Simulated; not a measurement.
# [Ni(H2O)4]2+ (NiH8O4 (+2)) (triplet): single points with varied inputs

Aim: run [Ni(H2O)4]2+ (NiH8O4 (+2)) (triplet) under a spread of inputs, and see what each costs and gives.

The runs use an electronic-structure code, Gaussian basis; the settings change from run to run.

## (1) The relaxed structure

An earlier PBE-D4/def2-SVP relaxation fixed the geometry.

13 atoms, charge 2, spin multiplicity 3.

Atoms are counted from 1 here; the program's logs count them from 0.

Bond lengths: Ni1–O2 1.959 Å, Ni1–O5 1.979 Å, Ni1–O8 2.002 Å, Ni1–O11 1.983 Å, O2–H3 0.983 Å, O2–H4 0.983 Å, O5–H6 0.982 Å, O5–H7 0.983 Å, O8–H9 0.982 Å, O8–H10 0.983 Å, O11–H12 0.982 Å, O11–H13 0.983 Å. Angles: O2–Ni1–O5 103.7°, O2–Ni1–O8 116.3°, O2–Ni1–O11 102.4°, O5–Ni1–O8 92.1°, O5–Ni1–O11 143.7°, O8–Ni1–O11 98.5°, Ni1–O2–H3 125.3°, Ni1–O2–H4 125.6°, H3–O2–H4 106.9°, Ni1–O5–H6 123.9°, Ni1–O5–H7 128.4°, H6–O5–H7 107.1°, Ni1–O8–H9 125.1°, Ni1–O8–H10 124.4°, H9–O8–H10 106.7°, Ni1–O11–H12 127.0°, Ni1–O11–H13 126.0°, H12–O11–H13 106.6°.

Coordinates:

```xyz
13
H8NiO4
Ni    0.15437   -0.22936   -0.09939
O     0.44964   -0.29197    1.83591
H     1.08599    0.26945    2.33277
H    -0.16675   -0.67954    2.49672
O     1.83628    0.53646   -0.80603
H     1.91591    1.44815   -1.16318
H     2.74592    0.16899   -0.74788
O    -0.92056    1.31454   -0.78405
H    -1.41719    1.94998   -0.22347
H    -1.31754    1.35913   -1.68210
O    -1.18663   -1.66407   -0.37210
H    -2.15238   -1.55218   -0.50938
H    -1.02706   -2.62959   -0.27783
```

## (2) SPW92/6-31G*

Set apart from the defaults: charge +3, multiplicity 2.

in.yaml reads:

```yaml
crystal:
  periodic: [false, false, false]
  atoms:
    - {symbol: Ni, position_ang: [0.154374, -0.229355, -0.099394]}
    - {symbol: O, position_ang: [0.449638, -0.291975, 1.835910]}
    - {symbol: H, position_ang: [1.085989, 0.269450, 2.332765]}
    - {symbol: H, position_ang: [-0.166755, -0.679540, 2.496720]}
    - {symbol: O, position_ang: [1.836280, 0.536461, -0.806027]}
    - {symbol: H, position_ang: [1.915913, 1.448154, -1.163178]}
    - {symbol: H, position_ang: [2.745920, 0.168994, -0.747876]}
    - {symbol: O, position_ang: [-0.920565, 1.314539, -0.784047]}
    - {symbol: H, position_ang: [-1.417188, 1.949978, -0.223466]}
    - {symbol: H, position_ang: [-1.317537, 1.359126, -1.682098]}
    - {symbol: O, position_ang: [-1.186627, -1.664066, -0.372099]}
    - {symbol: H, position_ang: [-2.152376, -1.552175, -0.509381]}
    - {symbol: H, position_ang: [-1.027065, -2.629592, -0.277828]}
basis:
  gaussian: {orbitals: "6-31G*"}
total_charge: 3
magnetization: {spin_polarized: true, initial_magnetization: 1}
hamiltonian: {xc: {name: SPW92}}
scf: {omitted_lower_state_checks: [starts]}
output: {forces: true}
```

Run with:

```console
$ dft run in.yaml --threads 4 --pin off --events-out ev --progress --plain --max-ram 8704MiB
```

Log, shortened:

```text
Functional definition: SPW92
  name "SPW92"
  cite "Dirac, Proc. Camb. Phil. Soc. 26, 376 (1930) doi:10.1017/S0305004100016108"
  cite "Slater, Phys. Rev. 81, 385 (1951) doi:10.1103/PhysRev.81.385"
  cite "Perdew & Wang, Phys. Rev. B 45, 13244 (1992) doi:10.1103/PhysRevB.45.13244"
[...]
1287 factors; their error is unknown
[...]
mean field -49187.27454397 eV, -1807.5989991589 hartree, gradient 1.8e-6 eV, S^2 1.542245; 0 other end points of the search recorded, 0 dependent functions left out
[...]
reference -49187.27459554 eV, -1807.5990010539 hartree; 33, 32 occupied and 79, 80 virtual orbitals, 1287 factors
Total energy: -49187.27459554 eV, -1807.5990010539 hartree
Atom 0 at     0.154374    -0.229355    -0.099394 Å, force    -0.693124     0.308110     0.709135 eV/Å
Atom 1 at     0.449638    -0.291975     1.835910 Å, force    -0.031132    -0.184688    -2.218193 eV/Å
Atom 2 at     1.085989     0.269450     2.332765 Å, force     0.703297     0.554024     0.379439 eV/Å
Atom 3 at    -0.166755    -0.679540     2.496720 Å, force    -0.671309    -0.486868     0.535026 eV/Å
Atom 4 at     1.836280     0.536461    -0.806027 Å, force    -2.113532    -0.906440     0.550352 eV/Å
Atom 5 at     1.915913     1.448154    -1.163178 Å, force    -0.052231     0.964652    -0.424994 eV/Å
Atom 6 at     2.745920     0.168994    -0.747876 Å, force     0.989640    -0.582831     0.231650 eV/Å
Atom 7 at    -0.920565     1.314539    -0.784047 Å, force     1.477479    -1.316282     0.343369 eV/Å
Atom 8 at    -1.417188     1.949978    -0.223466 Å, force    -0.464526     0.503641     0.723229 eV/Å
Atom 9 at    -1.317537     1.359126    -1.682098 Å, force    -0.306288    -0.074714    -0.907903 eV/Å
Atom 10 at    -1.186627    -1.664066    -0.372099 Å, force     1.640895     1.887269    -0.006307 eV/Å
Atom 11 at    -2.152376    -1.552175    -0.509381 Å, force    -0.933363     0.316379    -0.139738 eV/Å
Atom 12 at    -1.027065    -2.629592    -0.277828 Å, force     0.454193    -0.982252     0.224934 eV/Å
Dipole moment:    -0.211056     0.211796     0.214292 e Å
Checks for a lower state left out: starts
```

It took 2.9 s on 4 threads of Intel Xeon Platinum 8259CL at 2.50GHz, shared host.

Largest force 2.501 eV/Å, ⟨S²⟩ 1.542. The spin excess of 0.79 shows a contaminated determinant.

## (3) SPW92/STO-3G

This run has atoms shaken by 0.03 Å, a grid of angular degree 23.

in.yaml reads:

```yaml
crystal:
  periodic: [false, false, false]
  atoms:
    - {symbol: Ni, position_ang: [0.132412, -0.222564, -0.069566]}
    - {symbol: O, position_ang: [0.495178, -0.285364, 1.791440]}
    - {symbol: H, position_ang: [1.112527, 0.229377, 2.375453]}
    - {symbol: H, position_ang: [-0.166904, -0.689256, 2.464577]}
    - {symbol: O, position_ang: [1.779433, 0.557314, -0.815501]}
    - {symbol: H, position_ang: [1.882692, 1.425080, -1.135930]}
    - {symbol: H, position_ang: [2.722556, 0.151754, -0.718885]}
    - {symbol: O, position_ang: [-0.837923, 1.304010, -0.811128]}
    - {symbol: H, position_ang: [-1.483473, 1.979591, -0.168365]}
    - {symbol: H, position_ang: [-1.312910, 1.381473, -1.665956]}
    - {symbol: O, position_ang: [-1.153737, -1.620268, -0.331551]}
    - {symbol: H, position_ang: [-2.097766, -1.559985, -0.500642]}
    - {symbol: H, position_ang: [-1.070424, -2.682202, -0.313297]}
basis:
  gaussian: {orbitals: STO-3G, final_grid: {core_spheres: 8, valence_spheres: 7, degree: 23}}
total_charge: 2
magnetization: {spin_polarized: true, initial_magnetization: 2}
hamiltonian: {xc: {name: SPW92}}
scf: {omitted_lower_state_checks: [starts]}
output: {forces: true}
```

Launched as before.

Log, shortened:

```text
Functional definition: SPW92
  name "SPW92"
  cite "Dirac, Proc. Camb. Phil. Soc. 26, 376 (1930) doi:10.1017/S0305004100016108"
  cite "Slater, Phys. Rev. 81, 385 (1951) doi:10.1103/PhysRev.81.385"
  cite "Perdew & Wang, Phys. Rev. B 45, 13244 (1992) doi:10.1103/PhysRevB.45.13244"
[...]
555 factors; integrals over basis functions are off by at most 7.2e-4 eV
[...]
mean field -48632.85960397 eV, -1787.2246259098 hartree, gradient 4.5e-6 eV, S^2 2.736341; 0 other end points of the search recorded, 0 dependent functions left out
[...]
reference -48632.85963486 eV, -1787.2246270448 hartree; 34, 32 occupied and 12, 14 virtual orbitals, 555 factors
Total energy: -48632.85963486 eV, -1787.2246270448 hartree
Atom 0 at     0.132412    -0.222564    -0.069566 Å, force     0.058101    -0.837517    -0.413888 eV/Å
[...]
Atom 4 at     1.779433     0.557314    -0.815501 Å, force    -0.826244    -5.672512     3.152640 eV/Å
Atom 5 at     1.882692     1.425080    -1.135930 Å, force     0.485080     5.179021    -2.054140 eV/Å
Atom 6 at     2.722556     0.151754    -0.718885 Å, force    -1.040020     0.184762    -0.168019 eV/Å
Atom 7 at    -0.837923     1.304010    -0.811128 Å, force    -1.152269     2.207700     4.604381 eV/Å
Atom 8 at    -1.483473     1.979591    -0.168365 Å, force     2.411285    -2.241057    -1.957723 eV/Å
Atom 9 at    -1.312910     1.381473    -1.665956 Å, force    -0.656861    -0.301368    -2.154987 eV/Å
Atom 10 at    -1.153737    -1.620268    -0.331551 Å, force     3.319869    -2.040833     1.064406 eV/Å
Atom 11 at    -2.097766    -1.559985    -0.500642 Å, force    -3.341515     1.140928    -0.667789 eV/Å
Atom 12 at    -1.070424    -2.682202    -0.313297 Å, force     0.940966     2.083323    -0.005753 eV/Å
Dipole moment:    -0.350772     0.337862     0.369551 e Å
Checks for a lower state left out: starts
```

Wall time 1.2 s (4 threads of Intel Xeon Platinum 8259CL at 2.50GHz, shared host).

Largest force 6.542 eV/Å, ⟨S²⟩ 2.736. The spin excess of 0.74 shows a contaminated determinant.

## (4) B97/aug-cc-pVDZ

Set apart from the defaults: charge +3, multiplicity 2, a grid of angular degree 47, a point charge of -1.00 e beside it, the search for lower states set to off.

in.yaml reads:

```yaml
crystal:
  periodic: [false, false, false]
  atoms:
    - {symbol: Ni, position_ang: [0.154374, -0.229355, -0.099394]}
    - {symbol: O, position_ang: [0.449638, -0.291975, 1.835910]}
    - {symbol: H, position_ang: [1.085989, 0.269450, 2.332765]}
    - {symbol: H, position_ang: [-0.166755, -0.679540, 2.496720]}
    - {symbol: O, position_ang: [1.836280, 0.536461, -0.806027]}
    - {symbol: H, position_ang: [1.915913, 1.448154, -1.163178]}
    - {symbol: H, position_ang: [2.745920, 0.168994, -0.747876]}
    - {symbol: O, position_ang: [-0.920565, 1.314539, -0.784047]}
    - {symbol: H, position_ang: [-1.417188, 1.949978, -0.223466]}
    - {symbol: H, position_ang: [-1.317537, 1.359126, -1.682098]}
    - {symbol: O, position_ang: [-1.186627, -1.664066, -0.372099]}
    - {symbol: H, position_ang: [-2.152376, -1.552175, -0.509381]}
    - {symbol: H, position_ang: [-1.027065, -2.629592, -0.277828]}
basis:
  gaussian: {orbitals: aug-cc-pVDZ, final_grid: {core_spheres: 20, valence_spheres: 16, degree: 47}, point_charges: [{charge: -1.00, position_ang: [7.476, -0.712, 0.626]}]}
total_charge: 3
magnetization: {spin_polarized: true, initial_magnetization: 1}
hamiltonian: {xc: {name: B97}}
scf: {lower_state_search: off}
output: {forces: true}
```

The command is unchanged.

Log, shortened:

```text
Functional definition: B97
  name "B97"
  cite "Becke, J. Chem. Phys. 107, 8554 (1997) doi:10.1063/1.475007"
[...]
      + integral(e_c_pw_opposite_spin*poly(b97_u_opposite, cos0, cos1, cos2))
[...]
1894 factors; their error is unknown
[...]
mean field -49329.18960074 eV, -1812.8142813015 hartree, gradient 1.0e-5 eV, S^2 1.558858; 0 other end points of the search recorded, 0 dependent functions left out
[...]
reference -49329.18964042 eV, -1812.8142827598 hartree; 33, 32 occupied and 190, 191 virtual orbitals, 1894 factors
Total energy: -49329.18964042 eV, -1812.8142827598 hartree
Atom 0 at     0.154374    -0.229355    -0.099394 Å, force    -0.512863    -0.657569     0.544108 eV/Å
Atom 1 at     0.449638    -0.291975     1.835910 Å, force     0.048325     0.155165    -0.357286 eV/Å
Atom 2 at     1.085989     0.269450     2.332765 Å, force     0.144279    -0.067635    -0.025948 eV/Å
[...]
Atom 5 at     1.915913     1.448154    -1.163178 Å, force     0.167888     0.473431    -0.194885 eV/Å
Atom 6 at     2.745920     0.168994    -0.747876 Å, force     0.965982    -0.373169     0.219549 eV/Å
Atom 7 at    -0.920565     1.314539    -0.784047 Å, force     0.161039    -0.031489    -0.080225 eV/Å
Atom 8 at    -1.417188     1.949978    -0.223466 Å, force    -0.039074    -0.016509     0.112261 eV/Å
Atom 9 at    -1.317537     1.359126    -1.682098 Å, force    -0.006079    -0.016556    -0.042760 eV/Å
Atom 10 at    -1.186627    -1.664066    -0.372099 Å, force     0.220536     0.447134    -0.104115 eV/Å
Atom 11 at    -2.152376    -1.552175    -0.509381 Å, force     0.078382     0.144153     0.032670 eV/Å
Atom 12 at    -1.027065    -2.629592    -0.277828 Å, force     0.263606    -0.015399     0.112502 eV/Å
Dipole moment:     0.222369     0.333979     0.004299 e Å
Checks for a lower state left out: stability, starts, cluster_reference, orbital_swaps, neighbouring_geometries, increment
```

It took 26 s on 4 threads of Intel Xeon Platinum 8259CL at 2.50GHz, shared host; peak memory 1 GiB.

Largest force 1.059 eV/Å, ⟨S²⟩ 1.559. The spin excess of 0.81 shows a contaminated determinant.

## (5) revPBE/def2-SVP

Set apart from the defaults: multiplicity 5, D3(BJ) dispersion.

Edit in.yaml of step 4 so:

```diff
@@ -17,7 +17,6 @@
 basis:
-  gaussian: {orbitals: aug-cc-pVDZ, final_grid: {core_spheres: 20, valence_spheres: 16, degree: 47}, point_charges: [{charge: -1.00, position_ang: [7.476, -0.712, 0.626]}]}
-total_charge: 3
-magnetization: {spin_polarized: true, initial_magnetization: 1}
-hamiltonian: {xc: {name: B97}}
-scf: {lower_state_search: off}
-output: {forces: true}
+  gaussian: {orbitals: def2-SVP}
+total_charge: 2
+magnetization: {spin_polarized: true, initial_magnetization: 4}
+hamiltonian: {xc: {name: revPBE}, dispersion: d3bj}
+scf: {omitted_lower_state_checks: [starts]}
```

Launched as before.

Log, shortened:

```text
Functional definition: revPBE
  name "revPBE"
  cite "Zhang & Yang, Phys. Rev. Lett. 80, 890 (1998) doi:10.1103/PhysRevLett.80.890"
  cite "Perdew, Burke & Ernzerhof, Phys. Rev. Lett. 77, 3865 (1996) doi:10.1103/PhysRevLett.77.3865"
[...]
1428 factors; their error is unknown
[...]
mean field -49323.64125653 eV, -1812.6103834128 hartree, gradient 1.5e-5 eV, S^2 6.001919; 0 other end points of the search recorded, 0 dependent functions left out
reference -49323.64135329 eV, -1812.6103869686 hartree; 35, 31 occupied and 92, 96 virtual orbitals, 1428 factors
Total energy: -49324.15526125 eV, -1812.6292727378 hartree
Checks for a lower state left out: starts
```

Wall time 3.9 s (4 threads of Intel Xeon Platinum 8259CL at 2.50GHz, shared host).

⟨S²⟩ 6.002.

## (6) The runs in one table

```csv
level,charge,multiplicity,geometry,functions,energy (eV),time
SPW92/6-31G*,3,2,relaxed,112,-49187.275,2.9 s
SPW92/STO-3G,2,3,shaken,46,-48632.860,1.2 s
B97/aug-cc-pVDZ,3,2,"relaxed, point charge",223,-49329.190,26 s
revPBE/def2-SVP,2,5,relaxed,127,-49324.155,3.9 s
```

## (7) Results

| quantity | value |
| --- | --- |
| runs | 4 |
| quickest | SPW92/STO-3G, 1.2 s |
| slowest | B97/aug-cc-pVDZ, 26 s |

The runs differ in state or geometry as well as level, so their energies can't be set against each other. Run time spans a factor of 21, from SPW92/STO-3G to B97/aug-cc-pVDZ. The jobs differ in tasks and options as well as level.
